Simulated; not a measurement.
# C12H15ClTi: one molecule under many settings, part 2 of 2

Gaussian basis; the settings change from run to run. The steps go on from the part before.

## 7. BLYP/cc-pVDZ

This run has finite nuclei, D3(BJ) dispersion, relativity set to none.

in.yaml reads:

```yaml
crystal:
  periodic: [false, false, false]
  atoms:
    - {symbol: C, position_ang: [-2.877893, 0.661967, 1.550711]}
    - {symbol: C, position_ang: [-1.971586, 1.159536, 0.479344]}
    - {symbol: C, position_ang: [-2.116720, 0.938895, -0.909161]}
    - {symbol: C, position_ang: [-1.080280, 1.609039, -1.590671]}
    - {symbol: C, position_ang: [-0.273483, 2.237812, -0.619238]}
    - {symbol: C, position_ang: [-0.821158, 1.954455, 0.652948]}
    - {symbol: Ti, position_ang: [-0.070852, -0.062792, -0.294756]}
    - {symbol: Cl, position_ang: [-1.390348, -1.955068, -0.214617]}
    - {symbol: C, position_ang: [1.455175, 0.006699, 1.455004]}
    - {symbol: C, position_ang: [2.054110, 0.653244, 0.348160]}
    - {symbol: C, position_ang: [2.245255, -0.305559, -0.663870]}
    - {symbol: C, position_ang: [1.800151, -1.562239, -0.180828]}
    - {symbol: C, position_ang: [1.839471, -2.850822, -0.922296]}
    - {symbol: C, position_ang: [1.323747, -1.358296, 1.127103]}
    - {symbol: H, position_ang: [-2.362449, 0.596712, 2.510543]}
    - {symbol: H, position_ang: [-3.724930, 1.343846, 1.674285]}
    - {symbol: H, position_ang: [-3.269383, -0.325266, 1.303997]}
    - {symbol: H, position_ang: [-2.869297, 0.314033, -1.363928]}
    - {symbol: H, position_ang: [-0.945005, 1.654162, -2.658676]}
    - {symbol: H, position_ang: [0.601135, 2.836020, -0.819094]}
    - {symbol: H, position_ang: [-0.436070, 2.299085, 1.601137]}
    - {symbol: H, position_ang: [0.279003, -0.200920, -1.918810]}
    - {symbol: H, position_ang: [1.187894, 0.462657, 2.395646]}
    - {symbol: H, position_ang: [2.314891, 1.697580, 0.290087]}
    - {symbol: H, position_ang: [2.685034, -0.131015, -1.633559]}
    - {symbol: H, position_ang: [1.011873, -3.495778, -0.625868]}
    - {symbol: H, position_ang: [2.776676, -3.378777, -0.720405]}
    - {symbol: H, position_ang: [1.770883, -2.684617, -1.998469]}
    - {symbol: H, position_ang: [0.864156, -2.114593, 1.745294]}
basis:
  gaussian: {orbitals: cc-pVDZ, nuclear_model: gaussian}
hamiltonian: {xc: {name: BLYP}, dispersion: d3bj, pseudopotentials: {relativity: none}}
output: {forces: true}
```

Launch:

```bash
$ dft run in.yaml --threads 11 --pin off --events-out ev --progress --plain --max-ram 110592MiB --backend cuda --devices 0, --max-vram 75GiB
```

The log of the run:

```text
Functional definition: BLYP
  name "BLYP"
  cite "Becke, Phys. Rev. A 38, 3098 (1988) doi:10.1103/PhysRevA.38.3098"
  cite "Lee, Yang & Parr, Phys. Rev. B 37, 785 (1988) doi:10.1103/PhysRevB.37.785"
  parameter beta = 0.0042
  parameter a = 0.04918
  parameter b = 0.132
  parameter c = 0.2533
  parameter d = 0.349
  exchange = b88_x(beta = beta)
  correlation = lyp_c(a = a, b = b, c = c, d = d)
3759 factors; their error is unknown
mean field evaluation 1: about -48291.5303 eV, gradient 1.1e2 eV
mean field evaluation 2: about -48161.4523 eV, gradient 2.4e2 eV
mean field evaluation 4: about -48321.5429 eV, gradient 3.4e1 eV
mean field evaluation 8: about -48324.2522 eV, gradient 1.7e0 eV
mean field evaluation 16: about -48324.1072 eV, gradient 9.4e-2 eV
mean field -48324.10723487 eV, -1775.8781856252 hartree, gradient 3.3e-5 eV, S^2 0.000000; 0 other end points of the search recorded, 0 dependent functions left out
the calculation of the forces begins
reference -48324.10782427 eV, -1775.8782072852 hartree; 63, 63 occupied and 241, 241 virtual orbitals, 3759 factors
Total energy: -48326.52368339 eV, -1775.9669884702 hartree
Atom 0 at    -2.877893     0.661967     1.550711 Å, force     0.035422    -0.013578    -0.032222 eV/Å
Atom 1 at    -1.971586     1.159536     0.479344 Å, force    -0.399026    -0.068083     0.373763 eV/Å
Atom 2 at    -2.116720     0.938895    -0.909161 Å, force    -0.480828    -0.139443    -0.277859 eV/Å
Atom 3 at    -1.080280     1.609039    -1.590671 Å, force    -0.023087     0.154921    -0.579665 eV/Å
Atom 4 at    -0.273483     2.237812    -0.619238 Å, force     0.363439     0.457105    -0.112079 eV/Å
Atom 5 at    -0.821158     1.954455     0.652948 Å, force     0.161213     0.298002     0.462086 eV/Å
Atom 6 at    -0.070852    -0.062792    -0.294756 Å, force    -0.140454    -0.191400     0.064686 eV/Å
Atom 7 at    -1.390348    -1.955068    -0.214617 Å, force    -0.239010    -0.338032     0.008943 eV/Å
Atom 8 at     1.455175     0.006699     1.455004 Å, force    -0.048655     0.213216     0.541400 eV/Å
Atom 9 at     2.054110     0.653244     0.348160 Å, force     0.305800     0.513760     0.017696 eV/Å
Atom 10 at     2.245255    -0.305559    -0.663870 Å, force     0.348659     0.075968    -0.443083 eV/Å
Atom 11 at     1.800151    -1.562239    -0.180828 Å, force     0.196935    -0.469451    -0.236573 eV/Å
Atom 12 at     1.839471    -2.850822    -0.922296 Å, force    -0.018325     0.028121     0.012388 eV/Å
Atom 13 at     1.323747    -1.358296     1.127103 Å, force    -0.065663    -0.396390     0.441660 eV/Å
Atom 14 at    -2.362449     0.596712     2.510543 Å, force     0.239074    -0.034767     0.485071 eV/Å
Atom 15 at    -3.724930     1.343846     1.674285 Å, force    -0.432508     0.317377     0.088514 eV/Å
Atom 16 at    -3.269383    -0.325266     1.303997 Å, force    -0.213325    -0.466765    -0.097434 eV/Å
Atom 17 at    -2.869297     0.314033    -1.363928 Å, force    -0.364724    -0.279916    -0.219058 eV/Å
Atom 18 at    -0.945005     1.654162    -2.658676 Å, force     0.057222     0.037993    -0.518780 eV/Å
Atom 19 at     0.601135     2.836020    -0.819094 Å, force     0.421196     0.287957    -0.096670 eV/Å
Atom 20 at    -0.436070     2.299085     1.601137 Å, force     0.177291     0.161396     0.449236 eV/Å
Atom 21 at     0.279003    -0.200920    -1.918810 Å, force     0.054981    -0.035447    -0.284720 eV/Å
Atom 22 at     1.187894     0.462657     2.395646 Å, force    -0.133856     0.225760     0.453066 eV/Å
Atom 23 at     2.314891     1.697580     0.290087 Å, force     0.129205     0.499722    -0.025092 eV/Å
Atom 24 at     2.685034    -0.131015    -1.633559 Å, force     0.222109     0.076876    -0.457342 eV/Å
Atom 25 at     1.011873    -3.495778    -0.625868 Å, force    -0.378087    -0.333577     0.130876 eV/Å
Atom 26 at     2.776676    -3.378777    -0.720405 Å, force     0.452838    -0.284042     0.079334 eV/Å
Atom 27 at     1.770883    -2.684617    -1.998469 Å, force    -0.028283     0.061634    -0.529442 eV/Å
Atom 28 at     0.864156    -2.114593     1.745294 Å, force    -0.199552    -0.358916     0.301301 eV/Å
Dipole moment:     0.293077     0.500635     0.249473 e Å
```

Wall time 3.8 s (1 × H100 with 11 threads of AMD EPYC 7R13, shared host).

Largest force 0.600 eV/Å, dipole 3.03 D.

## 8. PBE0/cc-pVTZ

in.yaml: that of step 7 with these lines changed.

```diff
@@ -33,4 +33,4 @@
 basis:
-  gaussian: {orbitals: cc-pVDZ, nuclear_model: gaussian}
-hamiltonian: {xc: {name: BLYP}, dispersion: d3bj, pseudopotentials: {relativity: none}}
+  gaussian: {orbitals: cc-pVTZ}
+hamiltonian: {xc: {name: PBE0}}
 output: {forces: true}
```

Same command.

The log of the run:

```text
Functional definition: PBE0
  name "PBE0"
  cite "Adamo & Barone, J. Chem. Phys. 110, 6158 (1999) doi:10.1063/1.478522"
  cite "Perdew, Burke & Ernzerhof, Phys. Rev. Lett. 77, 3865 (1996) doi:10.1103/PhysRevLett.77.3865"
  parent pbe
  parameter a = 0.25
  parameter kappa = 0.804
  parameter beta = 0.06672455060314922
  exchange = (1 - a)*pbe_x(kappa = kappa, mu = beta*pi^2/3) + a*exact_x
  correlation = pbe_c(beta = beta)
3864 factors; their error is unknown
mean field evaluation 1: about -48288.5776 eV, gradient 9.5e1 eV
mean field evaluation 2: about -48260.6249 eV, gradient 1.6e2 eV
mean field evaluation 4: about -48307.6091 eV, gradient 3.6e1 eV
mean field evaluation 8: about -48309.9861 eV, gradient 2.3e-1 eV
mean field evaluation 16: about -48310.1619 eV, gradient 2.0e-3 eV
mean field -48310.16191519 eV, -1775.3657045793 hartree, gradient 1.3e-5 eV, S^2 0.000000; 0 other end points of the search recorded, 0 dependent functions left out
the calculation of the forces begins
reference -48310.16196853 eV, -1775.3657065396 hartree; 63, 63 occupied and 609, 609 virtual orbitals, 3864 factors
Total energy: -48310.16196853 eV, -1775.3657065396 hartree
Atom 0 at    -2.877893     0.661967     1.550711 Å, force    -0.040611    -0.003600     0.035185 eV/Å
Atom 1 at    -1.971586     1.159536     0.479344 Å, force    -0.006915     0.020823    -0.013328 eV/Å
Atom 2 at    -2.116720     0.938895    -0.909161 Å, force    -0.025483     0.004913    -0.015102 eV/Å
Atom 3 at    -1.080280     1.609039    -1.590671 Å, force    -0.005934     0.011072    -0.029758 eV/Å
Atom 4 at    -0.273483     2.237812    -0.619238 Å, force     0.006399     0.034089    -0.011013 eV/Å
Atom 5 at    -0.821158     1.954455     0.652948 Å, force    -0.006432     0.027878     0.011848 eV/Å
Atom 6 at    -0.070852    -0.062792    -0.294756 Å, force     0.021261     0.030975     0.008800 eV/Å
Atom 7 at    -1.390348    -1.955068    -0.214617 Å, force    -0.066149    -0.089885    -0.005088 eV/Å
Atom 8 at     1.455175     0.006699     1.455004 Å, force     0.017966     0.002997     0.032112 eV/Å
Atom 9 at     2.054110     0.653244     0.348160 Å, force     0.032117     0.015843     0.004048 eV/Å
Atom 10 at     2.245255    -0.305559    -0.663870 Å, force     0.025981     0.006536    -0.012164 eV/Å
Atom 11 at     1.800151    -1.562239    -0.180828 Å, force     0.017385     0.003589     0.014586 eV/Å
Atom 12 at     1.839471    -2.850822    -0.922296 Å, force     0.014078    -0.043471    -0.021910 eV/Å
Atom 13 at     1.323747    -1.358296     1.127103 Å, force     0.009481    -0.018274     0.017352 eV/Å
Atom 14 at    -2.362449     0.596712     2.510543 Å, force    -0.018785     0.001777    -0.011330 eV/Å
Atom 15 at    -3.724930     1.343846     1.674285 Å, force     0.010990    -0.014508     0.003793 eV/Å
Atom 16 at    -3.269383    -0.325266     1.303997 Å, force     0.000821     0.019777     0.011257 eV/Å
Atom 17 at    -2.869297     0.314033    -1.363928 Å, force     0.010007     0.016492     0.008373 eV/Å
Atom 18 at    -0.945005     1.654162    -2.658676 Å, force    -0.004967     0.003325     0.017894 eV/Å
Atom 19 at     0.601135     2.836020    -0.819094 Å, force    -0.021577    -0.002322     0.002694 eV/Å
Atom 20 at    -0.436070     2.299085     1.601137 Å, force    -0.013084    -0.000827    -0.017355 eV/Å
Atom 21 at     0.279003    -0.200920    -1.918810 Å, force     0.005152     0.000357    -0.030460 eV/Å
Atom 22 at     1.187894     0.462657     2.395646 Å, force     0.013881    -0.010031    -0.012710 eV/Å
Atom 23 at     2.314891     1.697580     0.290087 Å, force     0.003378    -0.021549     0.003501 eV/Å
Atom 24 at     2.685034    -0.131015    -1.633559 Å, force    -0.002673    -0.006646     0.018826 eV/Å
Atom 25 at     1.011873    -3.495778    -0.625868 Å, force     0.020914     0.005210    -0.009262 eV/Å
Atom 26 at     2.776676    -3.378777    -0.720405 Å, force    -0.016648     0.003817    -0.008728 eV/Å
Atom 27 at     1.770883    -2.684617    -1.998469 Å, force     0.004621    -0.011766     0.017254 eV/Å
Atom 28 at     0.864156    -2.114593     1.745294 Å, force     0.014825     0.013409    -0.009314 eV/Å
Dipole moment:     0.322630     0.537514     0.214716 e Å
```

It took 6.5 s on 1 × H100 with 11 threads of AMD EPYC 7R13, shared host.

Largest force 0.112 eV/Å, dipole 3.18 D.

## 9. The runs in one table

```
             level  charge  multiplicity  geometry  functions  energy (eV)   time
wB97M-V/def2-mTZVP       0             1   relaxed        328   -48325.496    6 s
wPBEh/ANO-RCC-VTZP       0             1   relaxed        663   -48475.416   17 s
 CAM-B3LYP/cc-pVDZ       0             1   relaxed        304   -48324.878   13 s
   revPBE0/pcseg-2       0             1   relaxed        660   -48324.531  5.5 s
     RPA/def2-TZVP       0             3   relaxed        544   -48274.759   40 s
      BLYP/cc-pVDZ       0             1   relaxed        304   -48326.524  3.8 s
      PBE0/cc-pVTZ       0             1   relaxed        672   -48310.162  6.5 s
```

## 10. Results

What follows sums up all 2 parts.

| quantity | value |
| --- | --- |
| runs | 7 |
| quickest | BLYP/cc-pVDZ, 3.8 s |
| slowest | RPA/def2-TZVP, 40 s |
| spread of total energies, same state and geometry | 165.3 eV |
| dipole, same state and geometry | 3.03 to 3.34 D |

RPA/def2-TZVP took 11 times as long as BLYP/cc-pVDZ. The jobs differ in tasks and options as well as level. Total energies at one charge and spin differ by 165 eV between levels, so only differences within one level mean anything. Some of these runs are scalar-relativistic and others not, which shifts the totals of all-electron atoms past neon by eV; core potentials, where a basis has them, take the core out of the total altogether. At the PBE0-D4/def2-TZVP geometry and in the same state, runs without warnings or point charges leave forces up to 0.60 eV/Å (BLYP/cc-pVDZ). At that geometry and state the dipole changes by 10 % between the lowest and highest value.
